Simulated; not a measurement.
# ZrH4 (triplet): one geometry, many settings, part 2 of 2

Gaussian basis; the settings change from run to run. The steps go on from the part before.

### 6 BCCD(T) on UHF/def2-mTZVP

Contents of in.yaml:

```yaml
crystal:
  periodic: [false, false, false]
  atoms:
    - {symbol: Zr, position_ang: [0.000000, 0.000000, 0.000000]}
    - {symbol: H, position_ang: [1.062984, 1.066304, 1.064342]}
    - {symbol: H, position_ang: [-1.066778, -1.062111, 1.064739]}
    - {symbol: H, position_ang: [-1.062307, 1.062780, -1.068534]}
    - {symbol: H, position_ang: [1.066101, -1.066973, -1.060547]}
basis:
  gaussian: {orbitals: def2-mTZVP}
magnetization: {spin_polarized: true, initial_magnetization: 2}
correlation: {method: bccd_t, electrons: outside_noble_gas}
```

The run is started by

```console
dft run in.yaml --threads 1 --pin off --events-out ev --progress --plain --max-ram 2393MiB
```

The program printed:

```text
Functional definition: HF
  name "HF"
  cite "Fock, Z. Phys. 61, 126 (1930) doi:10.1007/BF01340294"
  parent pbe
  exchange = exact_x
  correlation = 0
537 factors; integrals over basis functions are off by at most 2.1e-4 eV
mean field evaluation 1: about -1321.2775 eV, gradient 1.0e1 eV
mean field evaluation 2: about -1321.2871 eV, gradient 1.0e1 eV
mean field evaluation 4: about -1322.6443 eV, gradient 1.7e0 eV
mean field evaluation 8: about -1322.7433 eV, gradient 2.8e-1 eV
mean field evaluation 16: about -1322.7541 eV, gradient 3.5e-2 eV
mean field evaluation 32: about -1322.7542 eV, gradient 5.8e-6 eV
mean field evaluation 64: about -1323.1662 eV, gradient 1.4e-3 eV
mean field evaluation 96: about -1323.1214 eV, gradient 2.1e0 eV
mean field evaluation 128: about -1322.7626 eV, gradient 1.8e-2 eV
mean field evaluation 160: about -1322.6396 eV, gradient 1.6e-6 eV
mean field evaluation 192: about -1321.7352 eV, gradient 9.8e-1 eV
mean field evaluation 224: about -1323.1671 eV, gradient 5.9e-2 eV
mean field evaluation 256: about -1321.2352 eV, gradient 4.8e0 eV
mean field evaluation 288: about -1323.1657 eV, gradient 2.2e-6 eV
mean field evaluation 320: about -1321.1198 eV, gradient 6.9e-1 eV
mean field evaluation 352: about -1323.1657 eV, gradient 7.7e-3 eV
mean field evaluation 384: about -1322.8145 eV, gradient 1.5e0 eV
mean field evaluation 416: about -1322.6396 eV, gradient 7.7e-4 eV
mean field evaluation 448: about -1322.1873 eV, gradient 2.9e0 eV
mean field evaluation 480: about -1322.2918 eV, gradient 9.8e-4 eV
mean field evaluation 512: about -1321.7917 eV, gradient 1.8e0 eV
mean field evaluation 544: about -1322.5446 eV, gradient 2.2e0 eV
mean field evaluation 576: about -1322.1130 eV, gradient 3.9e0 eV
mean field evaluation 608: about -1322.6376 eV, gradient 2.2e-1 eV
mean field evaluation 640: about -1322.2207 eV, gradient 2.3e-3 eV
mean field evaluation 672: about -1321.1298 eV, gradient 8.9e-4 eV
mean field evaluation 704: about -1321.7610 eV, gradient 1.4e0 eV
mean field evaluation 736: about -1321.5924 eV, gradient 2.1e-2 eV
mean field evaluation 768: about -1321.0745 eV, gradient 2.2e-2 eV
mean field evaluation 800: about -1320.0698 eV, gradient 6.2e-1 eV
mean field evaluation 832: about -1320.0588 eV, gradient 1.5e0 eV
mean field evaluation 864: about -1321.9026 eV, gradient 6.7e0 eV
mean field evaluation 896: about -1322.3220 eV, gradient 7.6e-2 eV
mean field evaluation 928: about -1322.2759 eV, gradient 2.2e-1 eV
mean field evaluation 960: about -1321.5965 eV, gradient 2.6e-1 eV
mean field evaluation 992: about -1321.4866 eV, gradient 1.4e0 eV
mean field evaluation 1024: about -1321.7499 eV, gradient 3.4e0 eV
mean field evaluation 1056: about -1321.1747 eV, gradient 1.7e-1 eV
mean field evaluation 1088: about -1322.2314 eV, gradient 9.0e-1 eV
mean field evaluation 1120: about -1322.6396 eV, gradient 3.3e-2 eV
mean field evaluation 1152: about -1321.0941 eV, gradient 1.1e-2 eV
mean field evaluation 1184: about -1321.1710 eV, gradient 1.5e-1 eV
mean field evaluation 1216: about -1322.6273 eV, gradient 1.0e-1 eV
mean field evaluation 1248: about -1322.7542 eV, gradient 9.5e-4 eV
mean field evaluation 1280: about -1322.7541 eV, gradient 6.3e-2 eV
mean field evaluation 1312: about -1322.7542 eV, gradient 6.9e-4 eV
mean field evaluation 1344: about -1322.4681 eV, gradient 2.6e0 eV
mean field evaluation 1376: about -1321.6220 eV, gradient 3.7e0 eV
mean field evaluation 1408: about -1321.5888 eV, gradient 4.5e-4 eV
mean field evaluation 1440: about -1321.0941 eV, gradient 2.1e-4 eV
mean field evaluation 1472: about -1322.2836 eV, gradient 1.0e-3 eV
mean field evaluation 1504: about -1322.6396 eV, gradient 3.6e-3 eV
mean field evaluation 1536: about -1322.7542 eV, gradient 2.5e-3 eV
mean field evaluation 1568: about -1322.6396 eV, gradient 9.8e-3 eV
mean field evaluation 1600: about -1321.3355 eV, gradient 1.8e-2 eV
mean field evaluation 1632: about -1322.7418 eV, gradient 8.1e-1 eV
mean field evaluation 1664: about -1322.3137 eV, gradient 2.1e-1 eV
mean field evaluation 1696: about -1322.1340 eV, gradient 1.4e0 eV
mean field evaluation 1728: about -1321.5585 eV, gradient 1.0e0 eV
mean field evaluation 1760: about -1321.1199 eV, gradient 6.2e-1 eV
mean field evaluation 1792: about -1321.0941 eV, gradient 5.7e-3 eV
mean field evaluation 1824: about -1322.6811 eV, gradient 3.7e0 eV
mean field evaluation 1856: about -1323.1662 eV, gradient 6.4e-4 eV
mean field evaluation 1888: about -1321.6414 eV, gradient 3.8e0 eV
mean field evaluation 1920: about -1319.7911 eV, gradient 1.0e1 eV
mean field evaluation 1952: about -1322.6591 eV, gradient 8.4e-1 eV
mean field evaluation 1984: about -1321.7464 eV, gradient 4.3e-2 eV
mean field evaluation 2016: about -1321.5303 eV, gradient 1.9e0 eV
mean field evaluation 2048: about -1320.4624 eV, gradient 9.0e0 eV
mean field evaluation 2080: about -1322.2460 eV, gradient 9.9e-2 eV
mean field -1323.16624519 eV, -48.6254626364 hartree, gradient 1.4e-9 eV, S^2 2.010217; 51 other end points of the search recorded, 0 dependent functions left out
determinant -1323.16624519 eV, -48.6254626364 hartree, with singles and doubles -1325.41899679 eV, -48.7082497307 hartree
determinant -1323.16573975 eV, -48.6254440619 hartree, with singles and doubles -1325.41924666 eV, -48.7082589135 hartree
determinant -1322.75417257 eV, -48.6103192470 hartree, with singles and doubles -1325.43702705 eV, -48.7089123306 hartree
determinant -1322.63963891 eV, -48.6061102128 hartree, with singles and doubles -1325.34391649 eV, -48.7054905808 hartree
determinant -1322.32243204 eV, -48.5944530750 hartree, with singles and doubles -1325.20127952 eV, -48.7002487686 hartree
determinant -1322.29178047 eV, -48.5933266506 hartree, with singles and doubles -1325.24761386 eV, -48.7019515244 hartree
determinant -1322.28363754 eV, -48.5930274037 hartree, with singles and doubles -1325.28269513 eV, -48.7032407372 hartree
determinant -1322.25817215 eV, -48.5920915677 hartree, with singles and doubles -1325.31887675 eV, -48.7045703872 hartree
determinant -1322.22074546 eV, -48.5907161621 hartree, with singles and doubles -1325.26214084 eV, -48.7024853811 hartree
determinant -1321.95872856 eV, -48.5810872188 hartree, with singles and doubles -1324.32940654 eV, -48.6682080276 hartree
determinant -1321.74664331 eV, -48.5732932295 hartree, with singles and doubles -1324.15049666 eV, -48.6616332109 hartree
determinant -1321.74296318 eV, -48.5731579872 hartree, with singles and doubles -1324.14973432 eV, -48.6616051954 hartree
determinant -1321.59241635 eV, -48.5676254934 hartree, with singles and doubles -1324.47001514 eV, -48.6733752985 hartree
determinant -1321.58875176 eV, -48.5674908222 hartree, with singles and doubles -1324.38703313 eV, -48.6703257658 hartree
determinant -1321.33549034 eV, -48.5581836365 hartree, with singles and doubles -1324.16524145 eV, -48.6621750720 hartree
determinant -1321.20617218 eV, -48.5534312820 hartree, with singles and doubles -1324.28212358 eV, -48.6664704109 hartree
determinant -1321.18275027 eV, -48.5525705424 hartree, with singles and doubles -1324.38681588 eV, -48.6703177820 hartree
determinant -1321.12985771 eV, -48.5506267767 hartree, with singles and doubles -1324.34478271 eV, -48.6687730916 hartree
determinant -1321.12983677 eV, -48.5506260075 hartree, with singles and doubles -1324.34372473 eV, -48.6687342114 hartree
determinant -1321.09413722 eV, -48.5493140730 hartree, with singles and doubles -1324.16395221 eV, -48.6621276933 hartree
determinant -1321.07446477 eV, -48.5485911239 hartree, with singles and doubles -1324.28920746 eV, -48.6667307387 hartree
determinant -1320.10823707 eV, -48.5130829110 hartree, with singles and doubles -1323.31805066 eV, -48.6310413845 hartree
determinant -1320.08326945 eV, -48.5121653678 hartree, with singles and doubles -1323.26253959 eV, -48.6290013903 hartree
determinant -1323.16624519 eV, -48.6254626364 hartree, with singles and doubles -1325.42012339 eV, -48.7082911325 hartree
determinant -1323.16573975 eV, -48.6254440619 hartree, with singles and doubles -1325.42017871 eV, -48.7082931656 hartree
determinant -1322.75417257 eV, -48.6103192470 hartree, with singles and doubles -1325.43451262 eV, -48.7088199270 hartree
determinant -1323.16624519 eV, -48.6254626364 hartree, with singles and doubles -1325.43159668 eV, -48.7087127680 hartree
determinant -1323.16573975 eV, -48.6254440619 hartree, with singles and doubles -1325.43230589 eV, -48.7087388313 hartree
determinant -1322.75417257 eV, -48.6103192470 hartree, with singles and doubles -1325.44703083 eV, -48.7092799629 hartree
determinant -1322.63963891 eV, -48.6061102128 hartree, with singles and doubles -1325.36666865 eV, -48.7063267071 hartree
determinant -1322.32243204 eV, -48.5944530750 hartree, with singles and doubles -1325.23341848 eV, -48.7014298536 hartree
determinant -1322.29178047 eV, -48.5933266506 hartree, with singles and doubles -1325.30647187 eV, -48.7041145162 hartree
determinant -1322.28363754 eV, -48.5930274037 hartree, with singles and doubles -1325.30065139 eV, -48.7039006175 hartree
determinant -1322.25817215 eV, -48.5920915677 hartree, with singles and doubles -1325.32149429 eV, -48.7046665800 hartree
determinant -1322.22074546 eV, -48.5907161621 hartree, with singles and doubles -1325.26435377 eV, -48.7025667045 hartree
mean field evaluation 2112: about -1322.7433 eV, gradient 1.2e-1 eV
4 core orbitals not correlated: weight in the atoms' cores, before any rotation towards them, 0.998 or more for the frozen orbitals, at most 0.002 for the correlated occupied ones
reference -1322.75417257 eV, -48.6103192470 hartree; 5, 3 occupied and 36, 38 virtual orbitals, 537 factors
second order -1.82377769 eV of doubles, -0.00000000 eV of singles
cycle   1  -2.69119768 eV  change    1.7e-3 eV  update   6.9e-3
cycle   2  -2.68282776 eV  change    8.4e-3 eV  update   2.5e-3
cycle   3  -2.68060164 eV  change    2.2e-3 eV  update   1.1e-3
cycle   4  -2.68124135 eV  change   -6.4e-4 eV  update   4.8e-4
cycle   5  -2.68183108 eV  change   -5.9e-4 eV  update   2.8e-4
cycle   6  -2.68201986 eV  change   -1.9e-4 eV  update   1.7e-4
cycle   7  -2.68203391 eV  change   -1.4e-5 eV  update   1.1e-4
cycle   8  -2.68204125 eV  change   -7.3e-6 eV  update   6.1e-5
cycle   9  -2.68206119 eV  change   -2.0e-5 eV  update   3.1e-5
cycle  10  -2.68207345 eV  change   -1.2e-5 eV  update   1.5e-5
cycle  11  -2.68207866 eV  change   -5.2e-6 eV  update   7.2e-6
cycle  12  -2.68207969 eV  change   -1.0e-6 eV  update   4.0e-6
cycle  13  -2.68207882 eV  change    8.7e-7 eV  update   2.3e-6
perturbative correction -0.09003771 eV, -0.0033088248 hartree
WARN: these amplitudes may be one of several solutions (largest doubles amplitude 0.08, level shift 4.16 eV)
Total energy: -1325.52628910 eV, -48.7121926504 hartree
```

It took 27 s on 1 thread of Arm Neoverse V1, shared host.

From the report: ⟨S²⟩ of the determinant 2.059 (pure triplet: 2.00); correlation -2.7721 eV; largest double amplitude 0.08. The report flags that the cluster equations may have other roots.

### 7 All runs side by side

 † marks a result that the program doubts.

```
                      level         correlated  functions  energy (eV)   time
     MP2 on ROHF/def2-SVP †            valence         51   -1329.4951  5.5 s
        MP2 on UHF/def2-SVP  outside noble gas         51   -1325.7833  3.1 s
    BCCD on ROHF/def2-SVP †  outside noble gas         51   -1326.4914   12 s
  CCSD(T) on UHF/def2-mTZVP            valence         45   -1329.5853  4.9 s
BCCD(T) on UHF/def2-mTZVP †  outside noble gas         45   -1325.5263   27 s
```

### 8 Outcome

This closing draws on all 2 parts.

| quantity | value |
| --- | --- |
| runs | 5 |
| quickest | MP2 on UHF/def2-SVP, 3.1 s |
| slowest | BCCD(T) on UHF/def2-mTZVP †, 27 s |

**Reading.** Total energies in different bases, with other cores or another treatment of relativity can't be set against each other. BCCD(T) on UHF/def2-mTZVP † took 8 times as long as MP2 on UHF/def2-SVP; the jobs differ in more than the method.
